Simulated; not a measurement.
**TiO: how settings move the results**

This session on TiO sets out to sweep the k-point mesh.

Method: DFT r2SCAN, scalar-relativistic, plane waves, PAW.

1 further run of the same task is left out (it didn't finish).

### Step 1. The structure to begin with

It takes space group P-62m (No. 189, hexagonal). Conventional cell: a = 4.989 Å, b = 4.989 Å, c = 2.873 Å, α = 90.00°, β = 90.00°, γ = 120.00°. Ti (site symmetry -6) is surrounded by 6 O at 2.10 Å. Ti (site symmetry -62m) has 3 O at 1.97 Å as nearest neighbours. Around O (site symmetry m2m) lie 5 Ti at 1.97 to 2.10 Å.

Structure file:

```cif
data_structure
_symmetry_space_group_name_H-M 'P-62m'
_symmetry_Int_Tables_number 189
_cell_length_a 4.9891
_cell_length_b 4.9891
_cell_length_c 2.8733
_cell_angle_alpha 90.000
_cell_angle_beta 90.000
_cell_angle_gamma 120.000
_cell_volume 61.94
loop_
_atom_site_label
_atom_site_type_symbol
_atom_site_symmetry_multiplicity
_atom_site_Wyckoff_symbol
_atom_site_fract_x
_atom_site_fract_y
_atom_site_fract_z
_atom_site_occupancy
Ti1 Ti 2 d 0.66667 0.33333 0.50000 1
Ti2 Ti 1 a 0.00000 0.00000 0.00000 1
O1 O 3 f 0.60556 0.60556 0.00000 1
```

The structure comes from the Materials Project (structure only); it is used as listed.

### Step 2. The base run, which the others are set against

File input.yaml:

```yaml
crystal:
  lattice:
    - [4.989087772, 0.0, 0.0]
    - [-2.494543886, 4.3206767523, 0.0]
    - [0.0, 0.0, 2.87331344]
  atoms:
    - { symbol: Ti, position: [0.66666667, 0.33333333, 0.5] }
    - { symbol: Ti, position: [0.33333333, 0.66666667, 0.5] }
    - { symbol: Ti, position: [0.0, 0.0, 0.0] }
    - { symbol: O, position: [0.60555924, 0.60555924, 0.0] }
    - { symbol: O, position: [0.39444076, 0.0, 0.0] }
    - { symbol: O, position: [0.0, 0.39444076, 0.0] }
basis:
  ecutwfc: 500
kpoints:
  mp_grid: { grid: [12, 12, 12] }
hamiltonian:
  xc: r2scan
scf:
  occupations: { method: gaussian, width: 0.1 }
output:
  forces: true
  stress: true
  eigenvalues: true
  populations: true
  write_density: true
  write_potential: true
  elf: true
  volumetric_format: npy
```

It was run beforehand and gave: -1537.9889 eV/atom at zero smearing, pressure -1.51 GPa, largest force 0.034 eV/Å, no gap on the mesh, in 9 SCF cycles and 2.1 min.

### Step 3. K-point mesh set to 1×1×1

File input.yaml:

```yaml
crystal:
  lattice:
    - [4.989087772, 0.0, 0.0]
    - [-2.494543886, 4.3206767523, 0.0]
    - [0.0, 0.0, 2.87331344]
  atoms:
    - { symbol: Ti, position: [0.6666666667, 0.3333333333, 0.5] }
    - { symbol: Ti, position: [0.3333333333, 0.6666666667, 0.5] }
    - { symbol: Ti, position: [0.0, 0.0, 0.0] }
    - { symbol: O, position: [0.60555924, 0.60555924, 0.0] }
    - { symbol: O, position: [0.39444076, 0.0, 0.0] }
    - { symbol: O, position: [0.0, 0.39444076, 0.0] }
basis:
  ecutwfc: 500
kpoints:
  mp_grid: { grid: [1, 1, 1] }
hamiltonian:
  xc: r2scan
scf:
  occupations: { method: gaussian, width: 0.1 }
output:
  forces: true
  stress: true
  eigenvalues: true
```

On the command line:

```
$ dft run input.yaml --threads 1 --pin off --max-ram 2560MiB --backend cpu --events-out ev --progress --plain --runs-dir out
```

What it wrote, shortened:

```text
Warning: RAYON_NUM_THREADS=1 ignored (pool sized by the plan → 1); use --threads N
[...]
Pseudopotentials: kind: paw
Pseudopotential: Ti, paw, valence charge 12, recommended cutoff 500 eV (meta_gga), Ti.paw
Pseudopotential: O, paw, valence charge 6, recommended cutoff 500 eV (meta_gga), O.paw
Functional definition: r2SCAN
[...]
Crystal: 6 atoms, lattice volume = 61.938 Å³
Basis set: ecut = 500 eV, 1565 PW (Γ), exchange–correlation on 160×160×96 points (64 copies of the dense FFT grid, shifted against one another)
Bands: 33, of which v1, the nominal top of the filled ones, is band 27 counted from 1 (26 counted from 0)
Symmetry: 12 space group operations
Space group: P-62m (ITA 189), of the structure as read, at distance tolerance 4.0e-5 Å
k-points: 1
[...]
SCF iter   1: F=—  HF=-9223.432750 eV  |F-HF|=—  |Δ(HF+E_count)|=         —  Δρ=6.48e-2  dr2=1.96e0  dr2_τ=6.08e-1  ethr=1.77e-3  ⟨swp⟩=5.0  Hψ=129  notcnv=0
[...]
SCF iter  10: F=-9223.746385 eV  HF=-9223.746385 eV  |F-HF|=8.08e-10  |Δ(HF+E_count)|=   3.50e-8  Δρ=3.00e-6  dr2=4.47e-9  dr2_τ=2.60e-10  ethr=1.85e-10  ⟨swp⟩=9.0  Hψ=118  notcnv=0
[...]
SCF converged after 10 iterations
Free energy (F): -9223.746385 eV
[...]
E sigma→0 (E₀):  -9223.671305 eV
Entropy (-TS):   -0.150160 eV (-25.027 meV/atom)
Fermi energy:    15.342647 eV
[...]
--- Forces (eV/Å), atoms counted from 1 ---
  atom   1  Ti     0.00000000    -0.00000000     0.00000000
  atom   2  Ti     0.00000000    -0.00000000     0.00000000
  atom   3  Ti    -0.00000000    -0.00000000     0.00000000
  atom   4  O      0.18676721     0.32349029     0.00000000
  atom   5  O     -0.37353441     0.00000000     0.00000000
  atom   6  O      0.18676721    -0.32349029     0.00000000
[...]
--- Stress (GPa, compression-positive) ---
       12.518755       0.000000       0.000000
        0.000000      12.518755       0.000000
        0.000000       0.000000      27.042678
  P = ⅓ Tr σ = 17.3601 GPa (173.601 kbar)
--- Band table (eV) ---
[...]
```

Wall time 5.5 s (1 thread of Intel Xeon at 2.50GHz (Skylake/Cascade Lake), shared host); peak memory 0.47 GiB.

This run gives -1537.2786 eV/atom at zero smearing, pressure 17.36 GPa, largest force 0.374 eV/Å and no gap on the mesh.

### Step 4. K-point mesh: 3×3×2

Edit input.yaml of step 3 so:

```diff
@@ -15,3 +15,3 @@
 kpoints:
-  mp_grid: { grid: [1, 1, 1] }
+  mp_grid: { grid: [3, 3, 2] }
 hamiltonian:
```

On the command line:

```
$ dft run input.yaml --threads 1 --pin off --max-ram 2560MiB --backend cpu --events-out ev --progress --plain --runs-dir out
```

What it wrote, shortened:

```text
Warning: RAYON_NUM_THREADS=1 ignored (pool sized by the plan → 1); use --threads N
[...]
[... 4 set-up lines as earlier in the session ...]
[...]
Crystal: 6 atoms, lattice volume = 61.938 Å³
Basis set: ecut = 500 eV, 1565 PW (Γ), exchange–correlation on 160×160×96 points (64 copies of the dense FFT grid, shifted against one another)
Bands: 33, of which v1, the nominal top of the filled ones, is band 27 counted from 1 (26 counted from 0)
[... 2 set-up lines as earlier in the session ...]
k-points: 6 of 18 (time reversal used)
[...]
SCF iter   1: F=—  HF=-9228.271751 eV  |F-HF|=—  |Δ(HF+E_count)|=         —  Δρ=2.69e-2  dr2=4.59e-1  dr2_τ=3.38e-1  ethr=1.77e-3  ⟨swp⟩=4.8  Hψ=771  notcnv=0
[...]
SCF iter   8: F=-9228.492459 eV  HF=-9228.492459 eV  |F-HF|=1.13e-8  |Δ(HF+E_count)|=   1.04e-6  Δρ=6.63e-6  dr2=2.77e-8  dr2_τ=1.43e-9  ethr=1.85e-10  ⟨swp⟩=8.5  Hψ=953  notcnv=0
[...]
SCF converged after 8 iterations
Free energy (F): -9228.492459 eV
[...]
E sigma→0 (E₀):  -9228.492451 eV
Entropy (-TS):   -0.000014 eV (-0.002 meV/atom)
Fermi energy:    16.082158 eV
[...]
--- Forces (eV/Å), atoms counted from 1 ---
  atom   1  Ti     0.00000000     0.00000000     0.00000000
  atom   2  Ti     0.00000000     0.00000000     0.00000000
  atom   3  Ti    -0.00000000    -0.00000000     0.00000000
  atom   4  O     -0.09446400    -0.16361644     0.00000000
  atom   5  O      0.18892799     0.00000000     0.00000000
  atom   6  O     -0.09446400     0.16361644     0.00000000
[...]
--- Stress (GPa, compression-positive) ---
        2.474621       0.000000       0.000000
        0.000000       2.474621       0.000000
        0.000000       0.000000     -15.942347
  P = ⅓ Tr σ = -3.6644 GPa (-36.644 kbar)
--- Band table (eV; the first three rows and the last of 6) ---
[...]
```

Run time: 7.2 s. Hardware: 1 thread of Intel Xeon at 2.50GHz (Skylake/Cascade Lake), shared host; peak memory 0.48 GiB.

Read-out: -1538.0821 eV/atom at zero smearing, pressure -3.66 GPa, largest force 0.189 eV/Å and no gap on the mesh.

### Step 5. K-point mesh: 3×3×4

Edit input.yaml of step 4 so:

```diff
@@ -15,3 +15,3 @@
 kpoints:
-  mp_grid: { grid: [3, 3, 2] }
+  mp_grid: { grid: [3, 3, 4] }
 hamiltonian:
```

On the command line:

```
$ dft run input.yaml --threads 1 --pin off --max-ram 2560MiB --backend cpu --events-out ev --progress --plain --runs-dir out
```

What it wrote, shortened:

```text
Warning: RAYON_NUM_THREADS=1 ignored (pool sized by the plan → 1); use --threads N
[...]
[... 4 set-up lines as earlier in the session ...]
[...]
Crystal: 6 atoms, lattice volume = 61.938 Å³
Basis set: ecut = 500 eV, 1565 PW (Γ), exchange–correlation on 160×160×96 points (64 copies of the dense FFT grid, shifted against one another)
Bands: 33, of which v1, the nominal top of the filled ones, is band 27 counted from 1 (26 counted from 0)
[... 2 set-up lines as earlier in the session ...]
k-points: 9 of 36 (time reversal used)
[...]
SCF iter   1: F=—  HF=-9227.696305 eV  |F-HF|=—  |Δ(HF+E_count)|=         —  Δρ=2.57e-2  dr2=4.12e-1  dr2_τ=3.32e-1  ethr=1.77e-3  ⟨swp⟩=4.8  Hψ=1155  notcnv=0
[...]
SCF iter   8: F=-9227.933609 eV  HF=-9227.933609 eV  |F-HF|=6.27e-9  |Δ(HF+E_count)|=   3.78e-7  Δρ=7.26e-6  dr2=2.83e-8  dr2_τ=3.33e-9  ethr=1.85e-10  ⟨swp⟩=9.9  Hψ=1266  notcnv=0
[...]
SCF converged after 8 iterations
Free energy (F): -9227.933609 eV
[...]
E sigma→0 (E₀):  -9227.933607 eV
Entropy (-TS):   -0.000003 eV (-0.000 meV/atom)
Fermi energy:    16.083916 eV
[...]
--- Forces (eV/Å), atoms counted from 1 ---
  atom   1  Ti     0.00000000     0.00000000     0.00000000
  atom   2  Ti    -0.00000000    -0.00000000     0.00000000
  atom   3  Ti    -0.00000000     0.00000000     0.00000000
  atom   4  O      0.01197896     0.02074816     0.00000000
  atom   5  O     -0.02395791     0.00000000     0.00000000
  atom   6  O      0.01197896    -0.02074816     0.00000000
[...]
--- Stress (GPa, compression-positive) ---
       -1.805401      -0.000000       0.000000
        0.000000      -1.805401       0.000000
        0.000000       0.000000      -0.907647
  P = ⅓ Tr σ = -1.5061 GPa (-15.061 kbar)
--- Band table (eV; the first three rows and the last of 9) ---
[...]
```

Wall time 9.3 s (1 thread of Intel Xeon at 2.50GHz (Skylake/Cascade Lake), shared host); peak memory 0.48 GiB.

This run gives -1537.9889 eV/atom at zero smearing, pressure -1.51 GPa, largest force 0.024 eV/Å and no gap on the mesh.

### Step 6. K-point mesh set to 6×6×6

Edit input.yaml of step 5 so:

```diff
@@ -15,3 +15,3 @@
 kpoints:
-  mp_grid: { grid: [3, 3, 4] }
+  mp_grid: { grid: [6, 6, 6] }
 hamiltonian:
```

On the command line:

```
$ dft run input.yaml --threads 1 --pin off --max-ram 2560MiB --backend cpu --events-out ev --progress --plain --runs-dir out
```

What it wrote, shortened:

```text
Warning: RAYON_NUM_THREADS=1 ignored (pool sized by the plan → 1); use --threads N
[...]
[... 4 set-up lines as earlier in the session ...]
[...]
Crystal: 6 atoms, lattice volume = 61.938 Å³
Basis set: ecut = 500 eV, 1565 PW (Γ), exchange–correlation on 160×160×96 points (64 copies of the dense FFT grid, shifted against one another)
Bands: 33, of which v1, the nominal top of the filled ones, is band 27 counted from 1 (26 counted from 0)
[... 2 set-up lines as earlier in the session ...]
k-points: 28 of 216 (time reversal used)
[...]
SCF iter   1: F=—  HF=-9227.695759 eV  |F-HF|=—  |Δ(HF+E_count)|=         —  Δρ=2.53e-2  dr2=3.98e-1  dr2_τ=3.30e-1  ethr=1.77e-3  ⟨swp⟩=4.8  Hψ=3588  notcnv=0
[...]
SCF iter   8: F=-9227.935717 eV  HF=-9227.935717 eV  |F-HF|=1.16e-8  |Δ(HF+E_count)|=   3.79e-7  Δρ=6.54e-6  dr2=2.20e-8  dr2_τ=2.53e-9  ethr=1.85e-10  ⟨swp⟩=7.9  Hψ=3824  notcnv=0
[...]
SCF converged after 8 iterations
Free energy (F): -9227.935717 eV
[...]
E sigma→0 (E₀):  -9227.933952 eV
Entropy (-TS):   -0.003529 eV (-0.588 meV/atom)
Fermi energy:    16.065216 eV
[...]
--- Forces (eV/Å), atoms counted from 1 ---
  atom   1  Ti    -0.00000000     0.00000000     0.00000000
  atom   2  Ti     0.00000000     0.00000000     0.00000000
  atom   3  Ti    -0.00000000     0.00000000     0.00000000
  atom   4  O      0.01310771     0.02270322     0.00000000
  atom   5  O     -0.02621542     0.00000000     0.00000000
  atom   6  O      0.01310771    -0.02270322     0.00000000
[...]
--- Stress (GPa, compression-positive) ---
       -1.649983      -0.000000       0.000000
        0.000000      -1.649983       0.000000
        0.000000       0.000000      -1.208331
  P = ⅓ Tr σ = -1.5028 GPa (-15.028 kbar)
--- Band table (eV; the first three rows and the last of 28) ---
[...]
```

It took 19 s on 1 thread of Intel Xeon at 2.50GHz (Skylake/Cascade Lake), shared host; peak memory 0.51 GiB.

Read-out: -1537.9890 eV/atom at zero smearing, pressure -1.50 GPa, largest force 0.026 eV/Å and no gap on the mesh.

### Step 7. K-point mesh set to 6×6×8

Edit input.yaml of step 6 so:

```diff
@@ -15,3 +15,3 @@
 kpoints:
-  mp_grid: { grid: [6, 6, 6] }
+  mp_grid: { grid: [6, 6, 8] }
 hamiltonian:
```

On the command line:

```
$ dft run input.yaml --threads 1 --pin off --max-ram 2560MiB --backend cpu --events-out ev --progress --plain --runs-dir out
```

What it wrote, shortened:

```text
[...]
SCF converged after 9 iterations
Free energy (F): -9227.932809 eV
[...]
E sigma→0 (E₀):  -9227.931180 eV
Entropy (-TS):   -0.003260 eV (-0.543 meV/atom)
Fermi energy:    16.029128 eV
[...]
--- Forces (eV/Å), atoms counted from 1 ---
  atom   1  Ti    -0.00000000     0.00000000     0.00000000
  atom   2  Ti    -0.00000000    -0.00000000     0.00000000
  atom   3  Ti    -0.00000000     0.00000000     0.00000000
  atom   4  O      0.01167855     0.02022783     0.00000000
  atom   5  O     -0.02335709     0.00000000     0.00000000
  atom   6  O      0.01167855    -0.02022783     0.00000000
[...]
--- Stress (GPa, compression-positive) ---
       -1.786861      -0.000000       0.000000
       -0.000000      -1.786861       0.000000
        0.000000       0.000000      -0.938697
  P = ⅓ Tr σ = -1.5041 GPa (-15.041 kbar)
--- Band table (eV; the first three rows and the last of 35) ---
[...]
```

Wall time 23 s (1 thread of Intel Xeon at 2.50GHz (Skylake/Cascade Lake), shared host); peak memory 0.52 GiB.

Result: -1537.9885 eV/atom at zero smearing, pressure -1.50 GPa, largest force 0.023 eV/Å and no gap on the mesh.

[end of part 1 of 2]
